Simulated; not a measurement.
# C₄H₁₀Cl₂GaN: one molecule under many settings, part 2 of 2

Gaussian basis; the settings change from run to run.

## 8. LC-wPBE/aug-cc-pVDZ

This run has the search for lower states set to off.

File in.yaml:

```yaml
crystal:
  periodic: [false, false, false]
  atoms:
    - {symbol: C, position_ang: [0.269025, -1.387548, -1.770385]}
    - {symbol: C, position_ang: [-0.140662, -0.016583, -1.256872]}
    - {symbol: N, position_ang: [0.388226, 0.291455, 0.059770]}
    - {symbol: C, position_ang: [-0.295113, -0.313235, 1.189138]}
    - {symbol: C, position_ang: [-1.586958, 0.393529, 1.566793]}
    - {symbol: Ga, position_ang: [1.811614, 1.366578, 0.279987]}
    - {symbol: Cl, position_ang: [2.589807, 1.751404, 2.223529]}
    - {symbol: Cl, position_ang: [2.751463, 2.280527, -1.397030]}
    - {symbol: H, position_ang: [-0.047013, -2.183405, -1.092364]}
    - {symbol: H, position_ang: [1.354532, -1.447239, -1.879129]}
    - {symbol: H, position_ang: [-0.183196, -1.582928, -2.746074]}
    - {symbol: H, position_ang: [0.199232, 0.746536, -1.962638]}
    - {symbol: H, position_ang: [-1.235109, 0.059420, -1.234838]}
    - {symbol: H, position_ang: [-0.500809, -1.367720, 0.966065]}
    - {symbol: H, position_ang: [0.377755, -0.314479, 2.051251]}
    - {symbol: H, position_ang: [-2.078294, -0.121694, 2.396126]}
    - {symbol: H, position_ang: [-1.384874, 1.421918, 1.875555]}
    - {symbol: H, position_ang: [-2.289636, 0.423445, 0.731124]}
basis:
  gaussian: {orbitals: aug-cc-pVDZ}
hamiltonian: {xc: {name: LC-wPBE}}
scf: {lower_state_search: off}
output: {forces: true}
```

On the command line:

```bash
$ dft run in.yaml --threads 4 --pin off --events-out ev --progress --plain --max-ram 41984MiB --backend cuda --devices 0, --max-vram 37GiB
```

Output (excerpt; [...] marks lines left out):

```text
Functional definition: LC-wPBE
  name "LC-wPBE"
  cite "Vydrov & Scuseria, J. Chem. Phys. 125, 234109 (2006) doi:10.1063/1.2409292"
  cite "Heyd & Scuseria, J. Chem. Phys. 120, 7274 (2004) doi:10.1063/1.1668634"
  cite "Ernzerhof & Perdew, J. Chem. Phys. 109, 3313 (1998) doi:10.1063/1.476928"
  cite "Perdew, Burke & Ernzerhof, Phys. Rev. Lett. 77, 3865 (1996) doi:10.1103/PhysRevLett.77.3865"
  parent pbe
[...]
2898 factors; their error is unknown
1400 factors; integrals over basis functions are off by at most 1.4e-5 eV
[...]
mean field -83211.06233376 eV, -3057.9501382819 hartree, gradient 4.4e-6 eV, S^2 0.000000; 0 other end points of the search recorded, 0 dependent functions left out
[...]
reference -83211.06233378 eV, -3057.9501382825 hartree; 53, 53 occupied and 242, 242 virtual orbitals, 2898 factors
Total energy: -83211.06233378 eV, -3057.9501382825 hartree
[...]
Atom 10 at    -0.183196    -1.582928    -2.746074 Å, force    -0.059692    -0.015016    -0.121639 eV/Å
Atom 11 at     0.199232     0.746536    -1.962638 Å, force     0.047360     0.092135    -0.082416 eV/Å
Atom 12 at    -1.235109     0.059420    -1.234838 Å, force    -0.100585     0.001317     0.009996 eV/Å
Atom 13 at    -0.500809    -1.367720     0.966065 Å, force    -0.022582    -0.094681    -0.029718 eV/Å
Atom 14 at     0.377755    -0.314479     2.051251 Å, force     0.083792     0.006698     0.102140 eV/Å
Atom 15 at    -2.078294    -0.121694     2.396126 Å, force    -0.052998    -0.070074     0.103873 eV/Å
Atom 16 at    -1.384874     1.421918     1.875555 Å, force     0.034861     0.134533     0.040688 eV/Å
Atom 17 at    -2.289636     0.423445     0.731124 Å, force    -0.093464    -0.002236    -0.111078 eV/Å
Dipole moment:    -0.489149    -0.369305    -0.075907 e Å
Checks for a lower state left out: stability, starts, cluster_reference, orbital_swaps, neighbouring_geometries, increment
```

Run time: 2.5 s. Hardware: 1 × H100 (card shared with other runs) with 4 threads of AMD EPYC 7R13, shared host.

Largest force 0.317 eV/Å, dipole 2.97 D.

## 9. r2SCAN0/ANO-RCC-VTZP

Options: D3(BJ) with three-body dispersion, the search for lower states set to full.

in.yaml, as its differences from that of step 8:

```diff
@@ -22,5 +22,4 @@
 basis:
-  gaussian: {orbitals: aug-cc-pVDZ}
-hamiltonian: {xc: {name: LC-wPBE}}
-scf: {lower_state_search: off}
-output: {forces: true}
+  gaussian: {orbitals: ANO-RCC-VTZP}
+hamiltonian: {xc: {name: r2SCAN0}, dispersion: d3bjatm}
+scf: {lower_state_search: full}
```

Same command.

Output (excerpt; [...] marks lines left out):

```text
Functional definition: r2SCAN0
  name "r2SCAN0"
  cite "Bursch, Neugebauer, Ehlert & Grimme, J. Chem. Phys. 156, 134105 (2022) doi:10.1063/5.0086040"
  cite "Furness, Kaplan, Ning, Perdew & Sun, J. Phys. Chem. Lett. 11, 8208 (2020) doi:10.1021/acs.jpclett.0c02405"
  cite "Furness, Kaplan, Ning, Perdew & Sun, J. Phys. Chem. Lett. 11, 9248 (2020) doi:10.1021/acs.jpclett.0c03077"
  parent r2scan
[...]
2973 factors; their error is unknown
[...]
mean field -83821.68616046 eV, -3080.3901500173 hartree, gradient 6.4e-5 eV, S^2 0.000000; 0 other end points of the search recorded, 0 dependent functions left out
reference -83821.68618248 eV, -3080.3901508267 hartree; 53, 53 occupied and 348, 348 virtual orbitals, 2973 factors
Total energy: -83821.86992405 eV, -3080.3969032048 hartree
Relativity: scalar
```

Run time: 4.6 s. Hardware: 1 × H100 (card shared with other runs) with 4 threads of AMD EPYC 7R13, shared host; peak host memory 1.2 GiB.

## 10. B3LYP5/cc-pVTZ-DK

in.yaml, as its differences from that of step 9:

```diff
@@ -22,4 +22,3 @@
 basis:
-  gaussian: {orbitals: ANO-RCC-VTZP}
-hamiltonian: {xc: {name: r2SCAN0}, dispersion: d3bjatm}
-scf: {lower_state_search: full}
+  gaussian: {orbitals: cc-pVTZ-DK}
+hamiltonian: {xc: {name: B3LYP5}}
```

The command is unchanged.

Output (excerpt; [...] marks lines left out):

```text
Functional definition: B3LYP5
  name "B3LYP5"
  cite "Stephens, Devlin, Chabalowski & Frisch, J. Phys. Chem. 98, 11623 (1994) doi:10.1021/j100096a001"
  cite "Becke, Phys. Rev. A 38, 3098 (1988) doi:10.1103/PhysRevA.38.3098"
  cite "Lee, Yang & Parr, Phys. Rev. B 37, 785 (1988) doi:10.1103/PhysRevB.37.785"
  cite "Vosko, Wilk & Nusair, Can. J. Phys. 58, 1200 (1980) doi:10.1139/p80-159"
[...]
2427 factors; their error is unknown
[...]
mean field -83820.11074154 eV, -3080.3322544399 hartree, gradient 4.3e-5 eV, S^2 0.000000; 0 other end points of the search recorded, 0 dependent functions left out
reference -83820.11110099 eV, -3080.3322676496 hartree; 53, 53 occupied and 348, 348 virtual orbitals, 2427 factors
Total energy: -83820.11110099 eV, -3080.3322676496 hartree
Relativity: scalar
```

Wall time 1.9 s (1 × H100 (card shared with other runs) with 4 threads of AMD EPYC 7R13, shared host).

## 11. All runs side by side

```csv
level,charge,multiplicity,geometry,functions,energy (eV),time
BLYP/aug-cc-pVDZ,0,1,shaken,295,-83215.574,9.5 s
RPA/ANO-RCC-VTZP,0,1,relaxed,401,-83771.487,13 s
B97M-V/cc-pVTZ-DK,0,1,shaken,401,-83808.068,6.5 s
CCSD/def2-SVP,0,1,relaxed,188,-83125.266,4.9 s
wB97M-V/cc-pVTZ,1,2,scaled,401,-83211.861,8 s
PBEsol/6-31G,0,1,shaken,120,-83071.505,4.5 s
LC-wPBE/aug-cc-pVDZ,0,1,relaxed,295,-83211.062,2.5 s
r2SCAN0/ANO-RCC-VTZP,0,1,relaxed,401,-83821.870,4.6 s
B3LYP5/cc-pVTZ-DK,0,1,relaxed,401,-83820.111,1.9 s
```

## 12. Summary of results

This closing draws on all 2 parts.

| quantity | value |
| --- | --- |
| runs | 9 |
| quickest | B3LYP5/cc-pVTZ-DK, 1.9 s |
| slowest | RPA/ANO-RCC-VTZP, 13 s |
| spread of total energies, same state and geometry | 696.6 eV |

**Reading.** Run time spans a factor of 7, from B3LYP5/cc-pVTZ-DK to RPA/ANO-RCC-VTZP. The jobs differ in tasks and options as well as level. Total energies at one charge and spin differ by 697 eV between levels, so only differences within one level mean anything. Some of these runs are scalar-relativistic and others not, which shifts the totals of all-electron atoms past neon by several eV an atom and more; core potentials, where a basis has them, take the core out of the total altogether. At the PBE0-D4/def2-TZVP geometry and in the same state, the sound runs without point charges leave forces up to 0.32 eV/Å (LC-wPBE/aug-cc-pVDZ), against 5.2 eV/Å where the atoms were moved.
